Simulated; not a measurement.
# ZrBr₂F₂: single points with varied inputs

How do the results and run time of ZrBr₂F₂ respond when the settings are drawn wide?

Program: an electronic-structure code, Gaussian basis. Level of theory: the settings change from run to run. These are calculated values, not measurements.

### 1 The molecule

The structure was relaxed beforehand with PBE0-D4 in a triple-zeta def2 set. Zr takes a core potential in def2 sets; no spin-orbit term is included.

SMILES `[F][Zr]([F])([Br])[Br]`, 5 atoms, charge 0, spin multiplicity 1.

Atoms are counted from 1 here; the program's logs count them from 0.

Bond lengths: F1–Zr2 1.880 Å, Zr2–F3 1.880 Å, Zr2–Br4 2.485 Å, Zr2–Br5 2.485 Å. Angles: F1–Zr2–F3 108.7°, F1–Zr2–Br4 109.5°, F1–Zr2–Br5 109.5°, F3–Zr2–Br4 109.5°, F3–Zr2–Br5 109.5°, Br4–Zr2–Br5 110.3°.

### 2 rPW86-PBE/def2-TZVP

Options: density fitting with def2-universal-jkfit.

File in.yaml:

```yaml
crystal:
  periodic: [false, false, false]
  atoms:
    - {symbol: F, position_ang: [0.180768, -0.617213, 1.846919]}
    - {symbol: Zr, position_ang: [0.090097, -0.103934, 0.041026]}
    - {symbol: F, position_ang: [1.353961, -1.099256, -0.931035]}
    - {symbol: Br, position_ang: [-2.186305, -0.570647, -0.839359]}
    - {symbol: Br, position_ang: [0.611479, 2.317449, -0.158951]}
basis:
  gaussian: {orbitals: def2-TZVP, fitting: {mean_field: def2-universal-jkfit}}
hamiltonian: {xc: {name: rPW86-PBE}}
output: {forces: true}
```

The run is started by

```sh
> dft run in.yaml --threads 4 --pin off --events-out ev --progress --plain --max-ram 10444MiB
```

The program printed:

```text
Functional definition: rPW86-PBE
  name "rPW86-PBE"
  cite "Murray, Lee & Langreth, J. Chem. Theory Comput. 5, 2754 (2009) doi:10.1021/ct900365q"
  cite "Perdew, Burke & Ernzerhof, Phys. Rev. Lett. 77, 3865 (1996) doi:10.1103/PhysRevLett.77.3865"
  parent pbe
  exchange = rpw86_x
  correlation = pbe_c
941 factors; integrals over basis functions are off by at most 1.6e0 eV
mean field evaluation 1: about -146869.9627 eV, gradient 6.1e1 eV
mean field evaluation 2: about -146789.2497 eV, gradient 2.4e2 eV
mean field evaluation 4: about -146873.7741 eV, gradient 2.3e1 eV
mean field evaluation 8: about -146875.2310 eV, gradient 9.3e-2 eV
mean field evaluation 16: about -146875.2309 eV, gradient 5.7e-5 eV
mean field -146875.23086753 eV, -5397.5651787746 hartree, gradient 3.9e-5 eV, S^2 0.000000; 0 other end points of the search recorded, 0 dependent functions left out
the calculation of the forces begins
reference -146875.23100979 eV, -5397.5651840025 hartree; 50, 50 occupied and 148, 148 virtual orbitals, 941 factors
Total energy: -146875.23100979 eV, -5397.5651840025 hartree
Atom 0 at     0.180768    -0.617213     1.846919 Å, force     0.049934    -0.262185     0.907524 eV/Å
Atom 1 at     0.090097    -0.103934     0.041026 Å, force    -0.353065     0.393325    -0.217359 eV/Å
Atom 2 at     1.353961    -1.099256    -0.931035 Å, force     0.637699    -0.503688    -0.484224 eV/Å
Atom 3 at    -2.186305    -0.570647    -0.839359 Å, force    -0.444285    -0.099650    -0.170340 eV/Å
Atom 4 at     0.611479     2.317449    -0.158951 Å, force     0.109717     0.472198    -0.035602 eV/Å
Dipole moment:    -0.013174     0.014659    -0.008107 e Å
```

Run time: 5.5 s. Hardware: 4 threads of Arm Neoverse V1, shared host; peak memory 0.37 GiB.

Largest force 0.946 eV/Å, dipole 0.10 D.

### 3 MP2/def2-TZVP

Options: a point charge of 1.00 e beside it, correlated electrons set to outside_noble_gas.

in.yaml: that of step 2 with these lines changed.

```diff
@@ -9,4 +9,4 @@
 basis:
-  gaussian: {orbitals: def2-TZVP, fitting: {mean_field: def2-universal-jkfit}}
-hamiltonian: {xc: {name: rPW86-PBE}}
-output: {forces: true}
+  gaussian: {orbitals: def2-TZVP, point_charges: [{charge: 1.00, position_ang: [4.987, 0.184, -0.095]}]}
+hamiltonian: {xc: {name: HF}}
+correlation: {method: mp2, electrons: outside_noble_gas}
```

Launched as before.

The program printed:

```text
Functional definition: HF
  name "HF"
  cite "Fock, Z. Phys. 61, 126 (1930) doi:10.1007/BF01340294"
  parent pbe
  exchange = exact_x
  correlation = 0
1432 factors; integrals over basis functions are off by at most 8.9e-4 eV
mean field evaluation 1: about -146682.8178 eV, gradient 5.0e1 eV
mean field evaluation 2: about -146682.9695 eV, gradient 5.0e1 eV
mean field evaluation 4: about -146687.6199 eV, gradient 1.8e0 eV
mean field evaluation 8: about -146687.6653 eV, gradient 2.7e-1 eV
mean field -146687.66566276 eV, -5390.6722846354 hartree, gradient 1.4e-6 eV, S^2 0.000000; 0 other end points of the search recorded, 0 dependent functions left out
34 core orbitals not correlated: weight in the atoms' cores, before any rotation towards them, 0.681 or more for the frozen orbitals, at most 0.295 for the correlated occupied ones
reference -146687.66566276 eV, -5390.6722846354 hartree; 16, 16 occupied and 148, 148 virtual orbitals, 1432 factors
second order -25.42567243 eV of doubles, -0.00000000 eV of singles
Total energy: -146713.09133518 eV, -5391.6066608630 hartree
```

Run time: 2.9 s. Hardware: 4 threads of Arm Neoverse V1, shared host; peak memory 0.52 GiB.

### 4 r2SCAN/def2-TZVPD

Options: a grid of angular degree 11, a point charge of 2.00 e beside it, D4 dispersion.

in.yaml: that of step 3 with these lines changed.

```diff
@@ -9,4 +9,4 @@
 basis:
-  gaussian: {orbitals: def2-TZVP, point_charges: [{charge: 1.00, position_ang: [4.987, 0.184, -0.095]}]}
-hamiltonian: {xc: {name: HF}}
-correlation: {method: mp2, electrons: outside_noble_gas}
+  gaussian: {orbitals: def2-TZVPD, final_grid: {core_spheres: 5, valence_spheres: 4, degree: 11}, point_charges: [{charge: 2.00, position_ang: [5.427, -0.034, -0.746]}]}
+hamiltonian: {xc: {name: r2SCAN}, dispersion: d4}
+output: {forces: true}
```

The command is unchanged.

The program printed:

```text
Functional definition: r2SCAN
  name "r2SCAN"
  cite "Furness, Kaplan, Ning, Perdew & Sun, J. Phys. Chem. Lett. 11, 8208 (2020) doi:10.1021/acs.jpclett.0c02405"
  cite "Furness, Kaplan, Ning, Perdew & Sun, J. Phys. Chem. Lett. 11, 9248 (2020) doi:10.1021/acs.jpclett.0c03077"
  parent r2scan
  parameter k0 = 0.174
  parameter k1 = 0.065
  parameter a1 = 4.9479
  exchange = r2scan_x(k0 = k0, k1 = k1, a1 = a1)
  correlation = r2scan_c
1555 factors; their error is unknown
mean field evaluation 1: about -146811.4839 eV, gradient 5.8e1 eV
mean field evaluation 2: about -146766.7048 eV, gradient 1.8e2 eV
mean field evaluation 4: about -146815.5422 eV, gradient 2.1e1 eV
mean field evaluation 8: about -146816.6988 eV, gradient 2.7e-1 eV
mean field evaluation 16: about -146816.8355 eV, gradient 6.6e-3 eV
mean field -146816.83552932 eV, -5395.4191896773 hartree, gradient 5.7e-5 eV, S^2 0.000000; 0 other end points of the search recorded, 0 dependent functions left out
the calculation of the forces begins
reference -146816.83555709 eV, -5395.4191906976 hartree; 50, 50 occupied and 184, 184 virtual orbitals, 1555 factors
Total energy: -146816.87145351 eV, -5395.4205098667 hartree
Atom 0 at     0.180768    -0.617213     1.846919 Å, force     0.154284     0.045919     0.115639 eV/Å
Atom 1 at     0.090097    -0.103934     0.041026 Å, force    -2.373555     0.351177     0.435014 eV/Å
Atom 2 at     1.353961    -1.099256    -0.931035 Å, force     1.453982    -0.454907    -0.694917 eV/Å
Atom 3 at    -2.186305    -0.570647    -0.839359 Å, force     0.538721    -0.008447     0.187176 eV/Å
Atom 4 at     0.611479     2.317449    -0.158951 Å, force     0.495252     0.082952    -0.005462 eV/Å
Dipole moment:    -0.741754     0.029054     0.035222 e Å
```

It took 3.7 s on 4 threads of Arm Neoverse V1, shared host; peak memory 0.37 GiB.

Largest force 2.439 eV/Å, dipole 3.57 D.

### 5 PBEsol/def2-TZVPP

Options: atoms shaken by 0.15 Å, finite nuclei, the search for lower states set to light.

File in.yaml:

```yaml
crystal:
  periodic: [false, false, false]
  atoms:
    - {symbol: F, position_ang: [0.132209, -0.510705, 1.756053]}
    - {symbol: Zr, position_ang: [-0.040532, -0.310278, 0.148827]}
    - {symbol: F, position_ang: [1.206156, -1.003621, -0.715781]}
    - {symbol: Br, position_ang: [-2.445583, -0.572832, -0.879778]}
    - {symbol: Br, position_ang: [0.679163, 2.157378, 0.001626]}
basis:
  gaussian: {orbitals: def2-TZVPP, nuclear_model: gaussian}
hamiltonian: {xc: {name: PBEsol}}
scf: {lower_state_search: light}
```

Same command.

The program printed:

```text
Functional definition: PBEsol
  name "PBEsol"
  cite "Perdew et al., Phys. Rev. Lett. 100, 136406 (2008) doi:10.1103/PhysRevLett.100.136406"
  cite "Perdew, Burke & Ernzerhof, Phys. Rev. Lett. 77, 3865 (1996) doi:10.1103/PhysRevLett.77.3865"
  parent pbesol
  exchange = pbesol_x
  correlation = pbesol_c
1376 factors; their error is unknown
mean field evaluation 1: about -146677.1526 eV, gradient 5.3e1 eV
mean field evaluation 2: about -146660.9759 eV, gradient 1.2e2 eV
mean field evaluation 4: about -146680.7890 eV, gradient 6.6e0 eV
mean field evaluation 8: about -146680.9066 eV, gradient 1.7e-1 eV
mean field evaluation 16: about -146680.8614 eV, gradient 1.9e-4 eV
mean field -146680.86139868 eV, -5390.4222325426 hartree, gradient 7.4e-5 eV, S^2 0.000000; 0 other end points of the search recorded, 0 dependent functions left out
reference -146680.86146072 eV, -5390.4222348224 hartree; 50, 50 occupied and 164, 164 virtual orbitals, 1376 factors
Total energy: -146680.86146072 eV, -5390.4222348224 hartree
```

Wall time 2.6 s (4 threads of Arm Neoverse V1, shared host); peak memory 0.3 GiB.

### 6 BHLYP/def2-TZVPP

Options: a grid of angular degree 23, D3(BJ) with three-body dispersion.

File in.yaml:

```yaml
crystal:
  periodic: [false, false, false]
  atoms:
    - {symbol: F, position_ang: [0.180768, -0.617213, 1.846919]}
    - {symbol: Zr, position_ang: [0.090097, -0.103934, 0.041026]}
    - {symbol: F, position_ang: [1.353961, -1.099256, -0.931035]}
    - {symbol: Br, position_ang: [-2.186305, -0.570647, -0.839359]}
    - {symbol: Br, position_ang: [0.611479, 2.317449, -0.158951]}
basis:
  gaussian: {orbitals: def2-TZVPP, final_grid: {core_spheres: 8, valence_spheres: 7, degree: 23}}
hamiltonian: {xc: {name: BHLYP}, dispersion: d3bjatm}
output: {forces: true}
```

The command is unchanged.

The program printed:

```text
Functional definition: BHLYP
  name "BHLYP"
  cite "Becke, J. Chem. Phys. 98, 1372 (1993) doi:10.1063/1.464304"
  cite "Becke, Phys. Rev. A 38, 3098 (1988) doi:10.1103/PhysRevA.38.3098"
  cite "Lee, Yang & Parr, Phys. Rev. B 37, 785 (1988) doi:10.1103/PhysRevB.37.785"
  parameter a = 0.5
  exchange = (1 - a)*b88_x + a*exact_x
  correlation = lyp_c
1670 factors; their error is unknown
mean field evaluation 1: about -146806.8547 eV, gradient 5.4e1 eV
mean field evaluation 2: about -146795.6810 eV, gradient 1.0e2 eV
mean field evaluation 4: about -146811.7038 eV, gradient 2.1e0 eV
mean field evaluation 8: about -146811.7150 eV, gradient 2.8e-2 eV
mean field evaluation 16: about -146813.5966 eV, gradient 1.8e-4 eV
mean field -146813.59664315 eV, -5395.3001628056 hartree, gradient 2.0e-5 eV, S^2 0.000000; 0 other end points of the search recorded, 0 dependent functions left out
the calculation of the forces begins
reference -146813.59685245 eV, -5395.3001704972 hartree; 50, 50 occupied and 164, 164 virtual orbitals, 1670 factors
Total energy: -146813.88994907 eV, -5395.3109415995 hartree
Atom 0 at     0.180768    -0.617213     1.846919 Å, force    -0.005907     0.035305    -0.125631 eV/Å
Atom 1 at     0.090097    -0.103934     0.041026 Å, force     0.181684    -0.202240     0.111823 eV/Å
Atom 2 at     1.353961    -1.099256    -0.931035 Å, force    -0.087690     0.068908     0.068019 eV/Å
Atom 3 at    -2.186305    -0.570647    -0.839359 Å, force    -0.115245    -0.024469    -0.044425 eV/Å
Atom 4 at     0.611479     2.317449    -0.158951 Å, force     0.027158     0.122494    -0.009786 eV/Å
Dipole moment:    -0.013578     0.015107    -0.008356 e Å
```

Run time: 4.5 s. Hardware: 4 threads of Arm Neoverse V1, shared host; peak memory 0.76 GiB.

Largest force 0.294 eV/Å, dipole 0.11 D.

### 7 PBEsol/def2-TZVP

Options: finite nuclei, D3(BJ) dispersion.

in.yaml: that of step 6 with these lines changed.

```diff
@@ -9,4 +9,4 @@
 basis:
-  gaussian: {orbitals: def2-TZVPP, final_grid: {core_spheres: 8, valence_spheres: 7, degree: 23}}
-hamiltonian: {xc: {name: BHLYP}, dispersion: d3bjatm}
+  gaussian: {orbitals: def2-TZVP, nuclear_model: gaussian}
+hamiltonian: {xc: {name: PBEsol}, dispersion: d3bj}
 output: {forces: true}
```

Launched as before.

The program printed:

```text
Functional definition: PBEsol
  name "PBEsol"
  cite "Perdew et al., Phys. Rev. Lett. 100, 136406 (2008) doi:10.1103/PhysRevLett.100.136406"
  cite "Perdew, Burke & Ernzerhof, Phys. Rev. Lett. 77, 3865 (1996) doi:10.1103/PhysRevLett.77.3865"
  parent pbesol
  exchange = pbesol_x
  correlation = pbesol_c
1385 factors; their error is unknown
mean field evaluation 1: about -146679.1743 eV, gradient 5.4e1 eV
mean field evaluation 2: about -146626.9167 eV, gradient 1.9e2 eV
mean field evaluation 4: about -146682.3762 eV, gradient 1.8e1 eV
mean field evaluation 8: about -146683.3173 eV, gradient 8.3e-2 eV
mean field evaluation 16: about -146683.2706 eV, gradient 4.9e-5 eV
mean field -146683.27056439 eV, -5390.5107677497 hartree, gradient 3.5e-5 eV, S^2 0.000000; 0 other end points of the search recorded, 0 dependent functions left out
the calculation of the forces begins
reference -146683.27062800 eV, -5390.5107700873 hartree; 50, 50 occupied and 148, 148 virtual orbitals, 1385 factors
Total energy: -146683.34734218 eV, -5390.5135892813 hartree
Atom 0 at     0.180768    -0.617213     1.846919 Å, force     0.010537    -0.045889     0.151407 eV/Å
Atom 1 at     0.090097    -0.103934     0.041026 Å, force    -0.154375     0.172037    -0.095049 eV/Å
Atom 2 at     1.353961    -1.099256    -0.931035 Å, force     0.107685    -0.085806    -0.078627 eV/Å
Atom 3 at    -2.186305    -0.570647    -0.839359 Å, force     0.048746     0.011506     0.018590 eV/Å
Atom 4 at     0.611479     2.317449    -0.158951 Å, force    -0.012593    -0.051848     0.003679 eV/Å
Dipole moment:    -0.007353     0.008177    -0.004524 e Å
```

Wall time 2.3 s (4 threads of Arm Neoverse V1, shared host); peak memory 0.27 GiB.

Largest force 0.250 eV/Å, dipole 0.06 D.

### 8 SPW92/x2c-TZVPPall

Set apart from the defaults: charge +1, multiplicity 2.

in.yaml: that of step 7 with these lines changed.

```diff
@@ -9,4 +9,5 @@
 basis:
-  gaussian: {orbitals: def2-TZVP, nuclear_model: gaussian}
-hamiltonian: {xc: {name: PBEsol}, dispersion: d3bj}
-output: {forces: true}
+  gaussian: {orbitals: x2c-TZVPPall}
+total_charge: 1
+magnetization: {spin_polarized: true, initial_magnetization: 1}
+hamiltonian: {xc: {name: SPW92}}
```

The command is unchanged.

The program printed:

```text
Functional definition: SPW92
  name "SPW92"
  cite "Dirac, Proc. Camb. Phil. Soc. 26, 376 (1930) doi:10.1017/S0305004100016108"
  cite "Slater, Phys. Rev. 81, 385 (1951) doi:10.1103/PhysRev.81.385"
  cite "Perdew & Wang, Phys. Rev. B 45, 13244 (1992) doi:10.1103/PhysRevB.45.13244"
  exchange = slater_x
  correlation = pw_c
1607 factors; their error is unknown
mean field evaluation 1: about -244823.8987 eV, gradient 7.1e1 eV
mean field evaluation 2: about -244431.3798 eV, gradient 2.7e2 eV
mean field evaluation 4: about -244824.6606 eV, gradient 6.0e1 eV
mean field evaluation 8: about -244840.0185 eV, gradient 6.2e0 eV
mean field evaluation 16: about -244840.2853 eV, gradient 9.4e-2 eV
mean field evaluation 32: about -244840.2854 eV, gradient 1.2e-4 eV
mean field evaluation 64: about -244839.9541 eV, gradient 1.6e0 eV
mean field evaluation 96: about -244839.7049 eV, gradient 2.8e0 eV
mean field -244840.28541616 eV, -8997.7145303378 hartree, gradient 1.2e-6 eV, S^2 0.752350; 13 other end points of the search recorded, 0 dependent functions left out
reference -244840.28547968 eV, -8997.7145326720 hartree; 64, 63 occupied and 173, 174 virtual orbitals, 1607 factors
Total energy: -244840.28547968 eV, -8997.7145326720 hartree
Relativity: scalar
```

Run time: 23 s. Hardware: 4 threads of Arm Neoverse V1, shared host; peak memory 0.89 GiB.

⟨S²⟩ 0.752.

### 9 B97M-V/def2-TZVPD

This run has a point charge of 0.50 e beside it, relativity set to scalar.

in.yaml: that of step 8 with these lines changed.

```diff
@@ -9,5 +9,3 @@
 basis:
-  gaussian: {orbitals: x2c-TZVPPall}
-total_charge: 1
-magnetization: {spin_polarized: true, initial_magnetization: 1}
-hamiltonian: {xc: {name: SPW92}}
+  gaussian: {orbitals: def2-TZVPD, point_charges: [{charge: 0.50, position_ang: [4.264, -0.870, -0.239]}]}
+hamiltonian: {xc: {name: B97M-V}, pseudopotentials: {relativity: scalar}}
```

Launched as before.

The program printed:

```text
Functional definition: B97M-V
  name "B97M-V"
  cite "Mardirossian & Head-Gordon, J. Chem. Phys. 142, 074111 (2015) doi:10.1063/1.4907719"
  cite "Becke, J. Chem. Phys. 107, 8554 (1997) doi:10.1063/1.475007"
  cite "Vydrov & Van Voorhis, J. Chem. Phys. 133, 244103 (2010) doi:10.1063/1.3521275"
  # Of w^i u^j: cxij and so on, Table III.
  parameter cx00 = 1.000
  parameter cx01 = 1.308
  parameter cx02 = 1.901
  parameter cx10 = 0.416
  parameter cx11 = 3.070
  parameter css00 = 1.000
  parameter css02 = -1.855
  parameter css10 = -5.668
  parameter css32 = -20.497
  parameter css42 = -20.364
  parameter cos00 = 1.000
  parameter cos01 = 1.573
  parameter cos03 = -6.298
  parameter cos10 = 2.535
  parameter cos32 = -6.427
  parameter b = 6.0
  parameter c = 0.01
  gx(w, u) = cx00 + cx01*u + cx02*u^2 + (cx10 + cx11*u)*w
  gss(w, u) = css00 + css02*u^2 + css10*w + (css32*w^3 + css42*w^4)*u^2
  gos(w, u) = cos00 + cos01*u + cos03*u^3 + cos10*w + cos32*w^3*u^2
  exchange = spin_sum(e_x_unif_s*gx(b97_w, b97_u_x))
  correlation = spin_sum(e_c_pw_mod_same_spin*gss(b97_w, b97_u_same))
      + integral(e_c_pw_mod_opposite_spin*gos(b97_w_opposite, b97_u_opposite)) + vv10(b, c)
1555 factors; their error is unknown
mean field evaluation 1: about -148137.6261 eV, gradient 5.8e1 eV
mean field evaluation 2: about -148083.4791 eV, gradient 2.0e2 eV
mean field evaluation 4: about -148142.3416 eV, gradient 1.3e1 eV
mean field evaluation 8: about -148142.7880 eV, gradient 1.8e-1 eV
mean field evaluation 16: about -148142.7814 eV, gradient 1.1e-4 eV
mean field -148142.78135149 eV, -5444.1467998834 hartree, gradient 2.7e-5 eV, S^2 0.000000; 0 other end points of the search recorded, 0 dependent functions left out
reference -148142.78144961 eV, -5444.1468034894 hartree; 50, 50 occupied and 184, 184 virtual orbitals, 1555 factors
Total energy: -148142.78144961 eV, -5444.1468034894 hartree
Relativity: scalar
```

Wall time 15 s (4 threads of Arm Neoverse V1, shared host); peak memory 0.5 GiB.

### 10 B3LYP5/STO-3G

Set apart from the defaults: atoms shaken by 0.15 Å, a grid of angular degree 23.

File in.yaml:

```yaml
crystal:
  periodic: [false, false, false]
  atoms:
    - {symbol: F, position_ang: [0.357476, -1.011042, 2.075384]}
    - {symbol: Zr, position_ang: [0.251372, -0.221448, 0.225022]}
    - {symbol: F, position_ang: [1.144155, -0.964750, -0.991720]}
    - {symbol: Br, position_ang: [-2.329359, -0.685284, -0.850793]}
    - {symbol: Br, position_ang: [0.611027, 2.387120, -0.205271]}
basis:
  gaussian: {orbitals: STO-3G, final_grid: {core_spheres: 8, valence_spheres: 7, degree: 23}}
hamiltonian: {xc: {name: B3LYP5}}
```

Launched as before.

The program printed:

```text
Functional definition: B3LYP5
  name "B3LYP5"
  cite "Stephens, Devlin, Chabalowski & Frisch, J. Phys. Chem. 98, 11623 (1994) doi:10.1021/j100096a001"
  cite "Becke, Phys. Rev. A 38, 3098 (1988) doi:10.1103/PhysRevA.38.3098"
  cite "Lee, Yang & Parr, Phys. Rev. B 37, 785 (1988) doi:10.1103/PhysRevB.37.785"
  cite "Vosko, Wilk & Nusair, Can. J. Phys. 58, 1200 (1980) doi:10.1139/p80-159"
  parameter a0 = 0.2
  parameter ax = 0.72
  parameter ac = 0.81
  exchange = (1 - a0 - ax)*slater_x + ax*b88_x + a0*exact_x
  correlation = (1 - ac)*vwn5_c + ac*lyp_c
834 factors; integrals over basis functions are off by at most 4.8e-5 eV
mean field evaluation 1: about -239280.0633 eV, gradient 2.2e1 eV
mean field evaluation 2: about -239255.9016 eV, gradient 9.5e1 eV
mean field evaluation 4: about -239282.5392 eV, gradient 2.1e0 eV
mean field evaluation 8: about -239282.5288 eV, gradient 5.2e-2 eV
mean field -239282.52878628 eV, -8793.4707413723 hartree, gradient 4.3e-5 eV, S^2 0.000000; 0 other end points of the search recorded, 0 dependent functions left out
reference -239282.52901443 eV, -8793.4707497569 hartree; 64, 64 occupied and 9, 9 virtual orbitals, 834 factors
Total energy: -239282.52901443 eV, -8793.4707497569 hartree
```

Run time: 0.8 s. Hardware: 4 threads of Arm Neoverse V1, shared host.

### 11 All runs side by side

```csv
level,charge,multiplicity,geometry,functions,energy (eV),time
rPW86-PBE/def2-TZVP,0,1,relaxed,198,-146875.231,5.5 s
MP2/def2-TZVP,0,1,"relaxed, point charge",198,-146713.091,2.9 s
r2SCAN/def2-TZVPD,0,1,"relaxed, point charge",234,-146816.871,3.7 s
PBEsol/def2-TZVPP,0,1,shaken,214,-146680.861,2.6 s
BHLYP/def2-TZVPP,0,1,relaxed,214,-146813.890,4.5 s
PBEsol/def2-TZVP,0,1,relaxed,198,-146683.347,2.3 s
SPW92/x2c-TZVPPall,1,2,relaxed,237,-244840.285,23 s
B97M-V/def2-TZVPD,0,1,"relaxed, point charge",234,-148142.781,15 s
B3LYP5/STO-3G,0,1,shaken,73,-239282.529,0.8 s
```

### 12 Results

```
                                         quantity                     value
                                             runs                         9
                                         quickest      B3LYP5/STO-3G, 0.8 s
                                          slowest  SPW92/x2c-TZVPPall, 23 s
spread of total energies, same state and geometry                  191.9 eV
                  dipole, same state and geometry            0.06 to 0.11 D
```

In words: Run time spans a factor of 28, from B3LYP5/STO-3G to SPW92/x2c-TZVPPall. The jobs differ in tasks and options as well as level. At the PBE0-D4/def2-TZVP geometry and in the same state, the sound runs without point charges leave forces up to 0.95 eV/Å (rPW86-PBE/def2-TZVP).
